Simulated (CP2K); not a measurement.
Runs of CP2K 2026.2 on TaWC2. Symmetry: R-3m, No. 166, trigonal system. Conventional cell: a = 3.144 Å, b = 3.144 Å, c = 15.305 Å, α = 90.00°, β = 90.00°, γ = 120.00°. W (site symmetry -3m) has 6 C at 2.21 Å as nearest neighbours. Around Ta (site symmetry -3m) lie 6 C at 2.23 Å. Around C (site symmetry 3m) lie 3 W at 2.21 Å and 3 Ta at 2.23 Å. The cell comes from a database or a generator and needn't be the stable form of this composition.

```csv
level,potentials or basis,smearing,EPS_DEFAULT,NGRIDS,points a segment of the path (NPOINTS),bands added on the path,CUTOFF of the grids,gap on the mesh (eV),pressure (GPa),largest force (eV/Å)
PBE,"POTENTIAL_UZH W GTH-PBE-q14, Ta GTH-PBE-q13, C GTH-PBE-q4; TZVP-MOLOPT-PBE-GTH basis",fermi-dirac 0.1 eV,1.0E-10,5,10,4,450 Ry,none,(b),(a)
PBEsol,"POTENTIAL_UZH W GTH-PBE-q14, Ta GTH-PBE-q13, C GTH-PBE-q4; TZVP-MOLOPT-PBE-GTH basis",fermi-dirac 0.0259 eV,1.0E-9,5,8,6,450 Ry,none,-12.3,0.05
LDA,"GTH_POTENTIALS W GTH-PADE-q14, Ta GTH-PADE-q13, C GTH-PADE-q4; TZVP-MOLOPT-PBE-GTH basis",fermi-dirac 0.05 eV,1.0E-9,4,6,2,450 Ry,none,-90.6,0.38
r2SCAN,"POTENTIAL_UZH W GTH-SCAN-q14, Ta GTH-SCAN-q13, C GTH-SCAN-q4; TZVP-MOLOPT-SCAN-GTH basis",fermi-dirac 0.05 eV,1.0E-9,4,10,4,675 Ry,none,-10.5,-
```

Alike in all rows: task band structure; no spin polarisation; cell as given; k mesh 10 × 10 × 10.

Fill in the values left out.

(a) 0.04; (b) -5.8.

Caveats: spin-orbit coupling is left out, which moves the levels of the heavy elements; the basis of atomic orbitals isn't converged, which shifts pressures, moduli and gaps; the potentials were made for another functional, which shifts forces and pressure (some runs); the pressure on the cell as given is tens of GPa (some runs).

A k mesh can miss the band edges, and the runs leave out spin-orbit coupling on Ta, W.

A gap of «none» marks a metal or a gap under the smearing width.

Wall times with 4 atoms in the input: LDA band structure, 2.4 min; PBE band structure, 2.5 min; PBEsol band structure, 2.8 min; r2SCAN band structure, 4.8 min. They ran on 3 MPI ranks of Intel Xeon Platinum 8375C (Ice Lake). Launch command: `OMP_NUM_THREADS=1 mpirun -n 3 cp2k.psmp -i tawc2_bands.inp -o tawc2_bands.out`. The times give a sense of scale, and aren't a controlled comparison. The hosts were shared, so the times are rough.
